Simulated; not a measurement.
# W6C: a closer look at a trial structure, part 2 of 2

Aim: for this structure of W6C, compute bands, density of states and charges.

DFT PBE, scalar-relativistic, plane waves, PAW. The steps go on from the part before.

### Step 3. A further run, with the input changed

input.yaml reads:

```yaml
crystal:
  lattice:
    - [-3.1790990909, 3.1790990909, 3.1790990909]
    - [3.1790990909, -3.1790990909, 3.1790990909]
    - [3.1790990909, 3.1790990909, -3.1790990909]
  atoms:
    - { symbol: W, position: [0.6880968322, 0.6880968322, 0.0] }
    - { symbol: W, position: [0.3119031678, 0.3119031678, 0.0] }
    - { symbol: W, position: [0.0, 0.3119031678, 0.3119031678] }
    - { symbol: W, position: [0.0, 0.6880968322, 0.6880968322] }
    - { symbol: W, position: [0.6880968322, 0.0, 0.6880968322] }
    - { symbol: W, position: [0.3119031678, 0.0, 0.3119031678] }
    - { symbol: C, position: [0.0, 0.0, 0.0] }
basis:
  ecutwfc: "80 eV"
kpoints:
  mp_grid: { grid: [8, 8, 8] }
hamiltonian:
  xc: pbe
scf:
  occupations: { method: gaussian, width: 0.1 }
  max_iter: 100
output:
  forces: true
  eigenvalues: true
  stress: true
```

On the command line:

```sh
$ dft run input.yaml --threads 1 --pin off --max-ram 2048MiB --backend cpu --events-out ev --progress --plain --runs-dir out
```

Log:

```text
Warning: basis.ecutwfc = 80 eV is below the records' recommended 420 eV, and the density's cutoff is lower with it unless basis.ecutrho_ratio is high enough to keep the records' density cutoff: compare with a run at a higher cutoff
Warning: RAYON_NUM_THREADS=1 ignored (pool sized by the plan → 1); use --threads N
Engine: dft, x86_64-unknown-linux-gnu
Pseudopotentials: kind: paw
Pseudopotential: W, paw, valence charge 14, recommended cutoff 420 eV (normal), W.paw
Pseudopotential: C, paw, valence charge 4, recommended cutoff 420 eV (normal), C.paw
Functional definition: PBE
  parameter kappa = 0.804
  parameter beta = 0.06672455060314922
  exchange = pbe_x(kappa = kappa, mu = beta*pi^2/3)
  correlation = pbe_c(beta = beta)
Crystal: 7 atoms, lattice volume = 128.520 Å³
Basis set: ecut = 80 eV, 201 PW (Γ), exchange–correlation on 36×36×36 points (8 copies of the dense FFT grid, shifted against one another)
Bands: 53, of which v1, the nominal top of the filled ones, is band 44 counted from 1 (43 counted from 0)
Symmetry: 48 space group operations
Space group: Im-3m (ITA 229), of the structure as read, at distance tolerance 5.0e-5 Å
k-points: 29 of 512
Non-local potential: W, projectors of the file, l = 0: 3, l = 1: 2, l = 2: 2, l = 3: 1
Non-local potential: C, projectors of the file, l = 0: 2, l = 1: 2, l = 2: 1
PAW form: soft (Blöchl's): semilocal exchange-correlation on the pseudo side does not see the compensation charge
PAW one-centre angular grid: W, 590 points (default); XC on 64 Gauss nodes
PAW one-centre angular grid: C, 110 points (default); XC on 64 Gauss nodes
Initial density: superposition of atomic densities (neutral atoms: chi_scale 0, normalization atom), corrected by the library's trained network
Initial wavefunctions: pseudopotential atomic-orbital guess
Functional: x = pbe(κ = 0.804, μ = 0.2195149727645171), c = pbe(β = 0.06672455060314922)
SCF iter   1: F=—  HF=-61938.133343 eV  |F-HF|=—  |Δ(HF+E_count)|=         —  Δρ=5.27e-1  dr2=3.20e2  ethr=1.77e-3  ⟨swp⟩=2.4  Hψ=5917  notcnv=0
preconditioner: auto → Kerker (q_TF=auto, 2.561 Å⁻¹)  [metal: Δε(μ)=0.068 eV  Ē_g=6.901 eV  σ=0.100 eV  W_gap=0.36  n_scr=42 (ndim 8)  ℏωp=20.7 eV  f_vac=0.001  D(μ)=3.46/eV (n_scr^D=18)]
SCF iter   2: F=—  HF=-61816.983638 eV  |F-HF|=—  |Δ(HF+E_count)|=    1.21e2  Δρ=3.46e-1  dr2=1.43e2  ethr=1.77e-3  ⟨swp⟩=3.0  Hψ=3601  notcnv=0  defer=72
SCF iter   3: F=—  HF=-61716.747218 eV  |F-HF|=—  |Δ(HF+E_count)|=    1.00e2  Δρ=2.85e-2  dr2=1.34e0  ethr=1.77e-3  ⟨swp⟩=4.4  Hψ=3992  notcnv=0  defer=75
SCF iter   4: F=—  HF=-61716.085035 eV  |F-HF|=—  |Δ(HF+E_count)|=   6.62e-1  Δρ=3.81e-3  dr2=1.60e-2  ethr=1.53e-3  ⟨swp⟩=2.6  Hψ=2517  notcnv=0  defer=66
SCF iter   5: F=—  HF=-61716.083233 eV  |F-HF|=—  |Δ(HF+E_count)|=   1.80e-3  Δρ=1.17e-3  dr2=2.34e-3  ethr=1.82e-5  ⟨swp⟩=2.1  Hψ=1922  notcnv=0  defer=66
SCF iter   6: F=—  HF=-61716.083269 eV  |F-HF|=—  |Δ(HF+E_count)|=   3.65e-5  Δρ=1.94e-4  dr2=4.73e-5  ethr=2.66e-6  ⟨swp⟩=2.0  Hψ=1825  notcnv=0  defer=66
SCF iter   7: F=—  HF=-61716.085775 eV  |F-HF|=—  |Δ(HF+E_count)|=   2.51e-3  Δρ=3.55e-5  dr2=3.07e-6  ethr=5.38e-8  ⟨swp⟩=2.1  Hψ=2099  notcnv=0  defer=66
SCF iter   8: F=—  HF=-61716.085775 eV  |F-HF|=—  |Δ(HF+E_count)|=   2.40e-7  Δρ=1.23e-5  dr2=2.32e-7  ethr=3.49e-9  ⟨swp⟩=2.0  Hψ=2041  notcnv=0  defer=66
SCF iter   9: F=-61716.085775 eV  HF=-61716.085775 eV  |F-HF|=4.90e-9  |Δ(HF+E_count)|=   9.04e-8  Δρ=2.53e-6  dr2=1.04e-8  ethr=1.14e-10  ⟨swp⟩=10.6  Hψ=6321  notcnv=0
SCF 1 converged in 9 iterations: F = -61716.085775 eV  dr2 = 1.04e-8
SCF converged after 9 iterations
Free energy (F): -61716.085775 eV
Harris-Foulkes:  -61716.085775 eV  (|F-HF|=4.90e-9)
Internal energy: -61716.058614 eV  (E = F + TS)
E sigma→0 (E₀):  -61716.072195 eV
Entropy (-TS):   -0.027161 eV (-3.880 meV/atom)
Fermi energy:    20.343770 eV
--- Per-component energies (eV) ---
  E_band       = -1050.345459
  E_kinetic    = 2260.212289
  E_local      = -3743.538545  (includes V_loc(G=0)·N_el)
  E_nonlocal   = -33.928338
  E_hartree    = 1140.344920
  E_xc         = -1487.475759
  E_vxc        = -1338.122998  (∫ρ·V_xc dr)
  E_paw        = -51203.572259  (= ΣΔE_a)
  E_vpaw       = -475.582633  (= ΣTr[D̂ρ^β])
  E_aug_tail   = -0.076195  (compensation charges beyond the density's cutoff)
  E_ewald      = -8648.024728
  E_smearing   = -0.027161  (= −TS)
  E_closure    = 0.000000  (closes the sum)
  Σ components = -61716.085775   (vs F -61716.085775, Δ=0.00e0)
--- Forces (eV/Å), atoms counted from 1 ---
  atom   1  W     -0.00000000    -0.00000000    -6.65119924
  atom   2  W     -0.00000000    -0.00000000     6.65119924
  atom   3  W      6.65119924    -0.00000000    -0.00000000
  atom   4  W     -6.65119924     0.00000000     0.00000000
  atom   5  W      0.00000000    -6.65119924    -0.00000000
  atom   6  W      0.00000000     6.65119924     0.00000000
  atom   7  C     -0.00000000     0.00000000     0.00000000
  max |Σ_I F_I| component: 2.67e-15 eV/Å
--- Stress (GPa, compression-positive) ---
      -89.335820      -0.000000       0.000000
       -0.000000     -89.335820       0.000000
        0.000000       0.000000     -89.335820
  P = ⅓ Tr σ = -89.3358 GPa (-893.358 kbar)
--- Band table (eV; the first three rows and the last of 29) ---
  k-point 0: bands = ["-77.7167", "-77.4755", "-77.4755", "-77.4755", "-77.0551", "-77.0551", "-24.3676", "-21.6524", "-21.6524", "-21.6524", "-21.3022", "-21.3022", "-20.8341", "-20.8341", "-20.8341", "-18.7034", "-18.7034", "-18.7034", "-18.6457", "-18.6457", "-18.6457", "-18.3129", "-18.3129", "-18.3129", "3.3179", "11.4716", "13.2937", "13.2937", "13.2937", "16.5402", "16.5402", "17.8283", "17.8283", "17.8283", "17.9481", "17.9481", "18.1892", "18.1892", "18.1892", "18.2839", "18.2839", "18.2839", "20.1250", "20.1250", "20.1250", "20.6800", "20.6800", "20.6800", "21.6764", "21.6765", "21.6765", "22.0761", "23.2644"]
  k-point 1: bands = ["-78.0437", "-77.5885", "-77.5715", "-77.5053", "-77.3086", "-77.1737", "-25.6167", "-22.9531", "-22.3021", "-22.2704", "-21.6673", "-21.2124", "-20.9397", "-20.8109", "-20.7997", "-20.1679", "-20.0559", "-19.7391", "-19.3610", "-18.6667", "-18.6597", "-18.5655", "-18.4275", "-17.2951", "3.4311", "11.4682", "12.7060", "12.9649", "13.2622", "16.1853", "16.7054", "17.0361", "17.3107", "17.3845", "17.4923", "17.5432", "17.9834", "18.0935", "18.1399", "18.2093", "18.6817", "19.1208", "19.4641", "19.7198", "20.0056", "20.4490", "20.6613", "21.0011", "21.4687", "21.7118", "22.0602", "22.7484", "23.0338"]
  k-point 2: bands = ["-78.1791", "-77.6262", "-77.5283", "-77.4957", "-77.2461", "-77.0408", "-25.5443", "-23.6927", "-23.1208", "-23.1017", "-21.4096", "-21.3309", "-21.0177", "-20.7747", "-20.6627", "-20.3903", "-20.1098", "-19.6640", "-19.3954", "-18.5734", "-18.1474", "-17.7402", "-17.5923", "-17.1227", "3.7358", "11.2257", "11.8490", "12.7617", "13.4017", "15.8391", "16.3544", "16.5212", "16.6265", "16.9172", "17.6402", "17.6660", "17.9790", "18.3813", "18.7088", "18.7134", "18.9730", "19.0629", "19.6406", "20.1564", "20.4185", "20.6291", "20.6860", "21.3576", "21.5939", "22.3267", "22.3357", "22.7610", "22.8797"]
  k-point 28: bands = ["-78.9032", "-78.9032", "-78.9032", "-78.6527", "-78.6527", "-77.8026", "-28.1130", "-25.6386", "-25.6386", "-25.6386", "-25.1306", "-25.1306", "-23.9825", "-23.9825", "-23.9825", "-23.5105", "-23.5105", "-23.5105", "-23.2216", "-23.2216", "-23.2216", "-20.4402", "-20.4402", "-20.4402", "3.4320", "12.6538", "12.6538", "12.6538", "12.8877", "12.8877", "15.2542", "15.9156", "15.9156", "15.9156", "16.9701", "17.2105", "17.2105", "17.2105", "17.4486", "17.4486", "17.4486", "17.8347", "17.8347", "17.8585", "17.8585", "17.8585", "20.2871", "20.6364", "20.7556", "20.7556", "20.7556", "20.7600", "20.7600"]
```

Wall time 1.6 s (1 thread of AMD EPYC 7R13 (Zen 3), shared host); peak memory 0.31 GiB.

### Step 4. Checking the result

This run ends as converged, with warnings (cutoff below recommended). It gives a pressure of -89 GPa and a largest force of 6.7 eV/Å, far from the sound run.

The suspect setting: basis.ecutwfc is 80 eV. The basis cutoff is far too low: the plane waves can't represent the orbitals near the cores. The potentials' recommended cutoff is 420 eV.

To undo it: set basis.ecutwfc to 420.

| run | ending | energy change | pressure (GPa) | gap (eV) | force (eV/Å) | cycles | time |
| --- | --- | --- | --- | --- | --- | --- | --- |
| step 2 | converged | 0 | 0.0 | 0.00 | 0.00 | 7 | 1.9 min |
| altered | converged | +118.71 eV/atom | -89.3 | 0.00 | 6.65 | 9 | 1.6 s |

Changing the cutoff moves the energy by +118.71 eV/atom, and the pressure goes from 0.0 to -89.3 GPa and the largest force goes from 0.00 to 6.65 eV/Å. The lower cutoff gives the higher energy: the smaller basis describes the state less well. The log warns that the cutoff is under what these potentials recommend, so the shift is basis error.

### Step 5. Summary of results

The summary covers parts 1 to 2.

| quantity | value |
| --- | --- |
| gap | none (metal) |
| states at the Fermi level | 4.52 per eV per cell |
| Bader charges | W +0.24, C -1.46 e |

Bands cross the Fermi level: a metal at this level of theory. Of the projected weight within 0.25 eV of the Fermi level, the largest part is W 5d (84 %). Charge transfer between the atoms is strong (Bader charges up to 1.5 e). These runs have no spin-orbit coupling; with W it would split and shift bands.
